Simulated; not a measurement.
# RbB2Ru: from a guess to a relaxed structure, part 2 of 3

The task: take a trial cell of RbB2Ru to zero force and stress.

DFT PBE, scalar-relativistic, plane waves, PAW. The steps go on from the part before.

**5. Spin check on a coarse mesh**

input.yaml

```yaml
crystal:
  lattice:
    - [2.9118947323, 0.0, 0.0]
    - [0.0, 2.9118947323, 0.0]
    - [0.0, 0.0, 6.9396262445]
  atoms:
    - { symbol: Rb, position: [0.0, 0.0, 0.5] }
    - { symbol: B, position: [0.5, 0.5, 0.1376358779] }
    - { symbol: B, position: [0.5, 0.5, 0.8623641221] }
    - { symbol: Ru, position: [0.0, 0.0, 0.0], spin: 1.0 }
basis:
  ecutwfc: 420
kpoints:
  mp_grid: { grid: [6, 6, 4] }
hamiltonian:
  xc: pbe
scf:
  occupations: { method: gaussian, width: 0.1 }
  lower_state_search: "off"
output:
  forces: true
  stress: true
  eigenvalues: true
  populations: true
magnetization:
  spin_polarized: true
```

Started as:

```console
> dft run input.yaml --threads 1 --pin off --max-ram 2560MiB --backend cpu --events-out ev --progress --plain --runs-dir out
```

What it wrote, cut to the lines that bear on the results:

```text
[...]
SCF converged after 20 iterations
Magnetization: 0.0005 μB (15.5002 up, 15.4998 down)
Absolute magnetization: 0.0005 μB (∫|ρ↑−ρ↓|, with the PAW one-centre terms)
Spin contamination: 0.0000 ħ² per cell (⟨S²⟩ above its minimum at these occupations)
[...]
  k-point 0 ↑: bands = ["-61.2089", "-31.3248", "-31.3248", "-30.7789", "-16.2983", "-0.4342", "0.2198", "1.6485", "1.6485", "6.7584", "7.1599", "7.2089", "9.8687", "9.8687", "10.7106", "12.7369", "13.7199", "13.7199", "15.6347", "15.6515"]
[...]
--- Löwdin populations: 4 sites ---
  site symbol       q [e]    m [muB]
     0     Rb      8.1326     0.0000
     1      B      3.5606     0.0002
     2      B      3.5606     0.0002
     3     Ru     15.4889     0.0001
  spilling = 0.008298 (of n_electrons = 31.000000)
```

Wall time 8.3 s (1 thread of Arm Neoverse V2, shared host); peak memory 0.35 GiB.

By site:

| atom | Löwdin electrons |
| --- | --- |
| Rb1 | 8.13 |
| B2 | 3.56 |
| B3 | 3.56 |
| Ru4 | 15.49 |

The Löwdin counts miss 0.26 of the 31 electrons, which the atomic orbitals do not span, so they are no charges.

The same cell is solved with trial moments on Ru. The largest site moment that stays is 0.00 μB and the cell's total 0.00 μB. The workflow keeps spin only above 0.25 μB on a site, so the next run goes without spin.

(Continued in part 3 of 3.)
